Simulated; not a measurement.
**Molecular dynamics of TaTl$_{5}$VS$_{8}$, charge -1**

Input:

```yaml
crystal:
  lattice:
    - [7.756439, 0.0, 0.0]
    - [0.0, 7.756439, 0.0]
    - [0.0, 0.0, 7.756439]
  atoms:
    - { symbol: Ta, position: [0.0, 0.0, 0.0] }
    - { symbol: V, position: [0.5, 0.5, 0.5], spin: 1.5 }
    - { symbol: Tl, position: [0.0, 0.0, 0.5] }
    - { symbol: Tl, position: [0.5, 0.5, 0.0] }
    - { symbol: Tl, position: [0.5, 0.0, 0.5] }
    - { symbol: Tl, position: [0.0, 0.5, 0.5] }
    - { symbol: Tl, position: [0.5, 0.0, 0.0] }
    - { symbol: S, position: [0.338395, 0.338395, 0.661605] }
    - { symbol: S, position: [0.82977, 0.82977, 0.17023] }
    - { symbol: S, position: [0.338395, 0.661605, 0.338395] }
    - { symbol: S, position: [0.82977, 0.17023, 0.82977] }
    - { symbol: S, position: [0.17023, 0.82977, 0.82977] }
    - { symbol: S, position: [0.661605, 0.338395, 0.338395] }
    - { symbol: S, position: [0.661605, 0.661605, 0.661605] }
    - { symbol: S, position: [0.17023, 0.17023, 0.17023] }
magnetization:
  spin_polarized: true
total_charge: -1
basis:
  ecutwfc: 420.0
kpoints:
  mp_grid: { grid: [1, 1, 1] }
hamiltonian:
  xc: pbe
scf:
  occupations: { method: fermi_dirac, width: 0.05 }
  lower_state_search: "off"
md:
  timestep: 2
  n_steps: 180
  ensemble: nvt_nose_hoover
  temperature: 1200.0
  initial_velocities: maxwell_boltzmann
  seed: 891584
  nose_hoover: { tau: 50.0, chain_length: 5 }
```

Command:

```bash
$ dft run input.yaml --threads 1 --pin off --max-ram 3072MiB --backend cpu --events-out ev --progress --plain --runs-dir out
```

It starts from an unrelaxed structure (largest force component 0.38 eV/Å).

Output, in part (warnings, step lines):

```
WARN: the starting moments were not kept: the SCF closed with an absolute magnetisation of 1.2e-5 μB, where they sum to 1.5 μB in size (1 site). That is at most 0.1 of that sum. Measured as dr2_m measures the in/out step, that magnetisation stands 7.8e-12 eV from none, at or under the dr2_threshold …
md step     0: t =     0.00 fs  T =  1200.0 K  F+E_penalty+E_count = -77287.80459860 eV  E_kin = 2.171568 eV  conserved = -77285.63303062 eV  (18 SCF iters)
md step     1: t =     2.00 fs  T =  1187.3 K  F+E_penalty+E_count = -77287.78152051 eV  E_kin = 2.148669 eV  conserved = -77285.63286078 eV  (9 SCF iters)
md step     2: t =     4.00 fs  T =  1158.6 K  F+E_penalty+E_count = -77287.72919526 eV  E_kin = 2.096738 eV  conserved = -77285.63255810 eV  (9 SCF iters)
md step     3: t =     6.00 fs  T =  1116.6 K  F+E_penalty+E_count = -77287.65235264 eV  E_kin = 2.020640 eV  conserved = -77285.63213795 eV  (9 SCF iters)
md step     4: t =     8.00 fs  T =  1065.0 K  F+E_penalty+E_count = -77287.55766627 eV  E_kin = 1.927227 eV  conserved = -77285.63162214 eV  (9 SCF iters)
md step     5: t =    10.00 fs  T =  1008.4 K  F+E_penalty+E_count = -77287.45335787 eV  E_kin = 1.824897 eV  conserved = -77285.63104610 eV  (9 SCF iters)
md step     6: t =    12.00 fs  T =   952.1 K  F+E_penalty+E_count = -77287.34858972 eV  E_kin = 1.722957 eV  conserved = -77285.63046325 eV  (9 SCF iters)
md step     7: t =    14.00 fs  T =   901.1 K  F+E_penalty+E_count = -77287.25259652 eV  E_kin = 1.630738 eV  conserved = -77285.62994122 eV  (8 SCF iters)
[... lines left out ...]
md step   180: t =   360.00 fs  T =  1128.9 K  F+E_penalty+E_count = -77284.24204500 eV  E_kin = 2.042876 eV  conserved = -77285.62601043 eV  (9 SCF iters)
```

The steps, from the saved trajectory:

```json
{"time (fs)": "0.0", "T (K)": "1200", "potential energy less start (eV)": "0.000", "conserved less start (meV/atom)": "0.00"}
{"time (fs)": "12.0", "T (K)": "952", "potential energy less start (eV)": "0.456", "conserved less start (meV/atom)": "0.17"}
{"time (fs)": "24.0", "T (K)": "839", "potential energy less start (eV)": "0.700", "conserved less start (meV/atom)": "0.20"}
{"time (fs)": "36.0", "T (K)": "1012", "potential energy less start (eV)": "0.493", "conserved less start (meV/atom)": "0.06"}
{"time (fs)": "48.0", "T (K)": "908", "potential energy less start (eV)": "0.854", "conserved less start (meV/atom)": "0.13"}
{"time (fs)": "60.0", "T (K)": "762", "potential energy less start (eV)": "1.322", "conserved less start (meV/atom)": "0.28"}
{"time (fs)": "72.0", "T (K)": "1069", "potential energy less start (eV)": "1.048", "conserved less start (meV/atom)": "0.09"}
{"time (fs)": "84.0", "T (K)": "1209", "potential energy less start (eV)": "1.095", "conserved less start (meV/atom)": "0.18"}
{"time (fs)": "96.0", "T (K)": "1122", "potential energy less start (eV)": "1.417", "conserved less start (meV/atom)": "0.18"}
{"time (fs)": "108.0", "T (K)": "993", "potential energy less start (eV)": "1.736", "conserved less start (meV/atom)": "0.29"}
{"time (fs)": "120.0", "T (K)": "1125", "potential energy less start (eV)": "1.574", "conserved less start (meV/atom)": "0.16"}
{"time (fs)": "132.0", "T (K)": "1110", "potential energy less start (eV)": "1.686", "conserved less start (meV/atom)": "0.23"}
{"time (fs)": "144.0", "T (K)": "1129", "potential energy less start (eV)": "1.735", "conserved less start (meV/atom)": "0.18"}
{"time (fs)": "156.0", "T (K)": "1204", "potential energy less start (eV)": "1.699", "conserved less start (meV/atom)": "0.31"}
{"time (fs)": "168.0", "T (K)": "1477", "potential energy less start (eV)": "1.302", "conserved less start (meV/atom)": "0.07"}
{"time (fs)": "180.0", "T (K)": "1258", "potential energy less start (eV)": "1.753", "conserved less start (meV/atom)": "0.24"}
{"time (fs)": "192.0", "T (K)": "1009", "potential energy less start (eV)": "2.235", "conserved less start (meV/atom)": "0.33"}
{"time (fs)": "204.0", "T (K)": "1126", "potential energy less start (eV)": "2.086", "conserved less start (meV/atom)": "0.24"}
{"time (fs)": "216.0", "T (K)": "1288", "potential energy less start (eV)": "1.901", "conserved less start (meV/atom)": "0.22"}
{"time (fs)": "228.0", "T (K)": "1245", "potential energy less start (eV)": "2.108", "conserved less start (meV/atom)": "0.16"}
{"time (fs)": "240.0", "T (K)": "1270", "potential energy less start (eV)": "2.220", "conserved less start (meV/atom)": "0.37"}
{"time (fs)": "252.0", "T (K)": "1723", "potential energy less start (eV)": "1.643", "conserved less start (meV/atom)": "0.09"}
{"time (fs)": "264.0", "T (K)": "1442", "potential energy less start (eV)": "2.377", "conserved less start (meV/atom)": "0.33"}
{"time (fs)": "276.0", "T (K)": "1193", "potential energy less start (eV)": "3.002", "conserved less start (meV/atom)": "0.44"}
{"time (fs)": "288.0", "T (K)": "1479", "potential energy less start (eV)": "2.711", "conserved less start (meV/atom)": "0.32"}
{"time (fs)": "300.0", "T (K)": "1783", "potential energy less start (eV)": "2.432", "conserved less start (meV/atom)": "0.13"}
{"time (fs)": "312.0", "T (K)": "1337", "potential energy less start (eV)": "3.409", "conserved less start (meV/atom)": "0.52"}
{"time (fs)": "324.0", "T (K)": "1562", "potential energy less start (eV)": "3.096", "conserved less start (meV/atom)": "0.23"}
{"time (fs)": "336.0", "T (K)": "1872", "potential energy less start (eV)": "2.570", "conserved less start (meV/atom)": "0.22"}
{"time (fs)": "348.0", "T (K)": "1501", "potential energy less start (eV)": "3.092", "conserved less start (meV/atom)": "0.36"}
{"time (fs)": "360.0", "T (K)": "1129", "potential energy less start (eV)": "3.563", "conserved less start (meV/atom)": "0.47"}
```

All steps were run. The conserved energy stayed within 0.69 meV per atom of its start (net change 0.47 meV per atom), so the integration is sound. The mean temperature of the second half is 16 % above the set value. A run of 0.36 ps of so small a system gives no equilibrium averages. No Hubbard correction was used and the magnetic state wasn't searched. Limits of this set-up: coarse k mesh, charged cell in a uniform background, uncorrected.

Mean squared displacements from the first frame to the last, about the centre of mass: Ta 0.34 Å², V 0.28 Å², Tl 1.80 Å², S 1.15 Å².

Last frame:

```xyz
15
Lattice="7.7564 0.0000 0.0000 0.0000 7.7564 0.0000 0.0000 0.0000 7.7564" Properties=species:S:1:pos:R:3
Ta 0.497 0.104 0.295
V 4.369 3.945 4.064
Tl -0.784 -0.025 4.061
Tl 1.451 3.623 -0.037
Tl 4.040 0.441 3.267
Tl 0.825 3.402 3.873
Tl 4.788 0.201 -0.090
S 3.488 2.246 5.222
S 7.097 5.805 0.650
S 2.713 5.448 3.885
S 7.564 1.717 6.774
S 2.304 7.061 6.778
S 5.247 2.725 2.096
S 6.180 4.913 5.038
S 1.228 1.150 2.205
```

Time of the run: 15 min on 1 thread of AMD EPYC 7B13 (Zen 3), with other jobs on the host, peak memory 0.72 GiB.
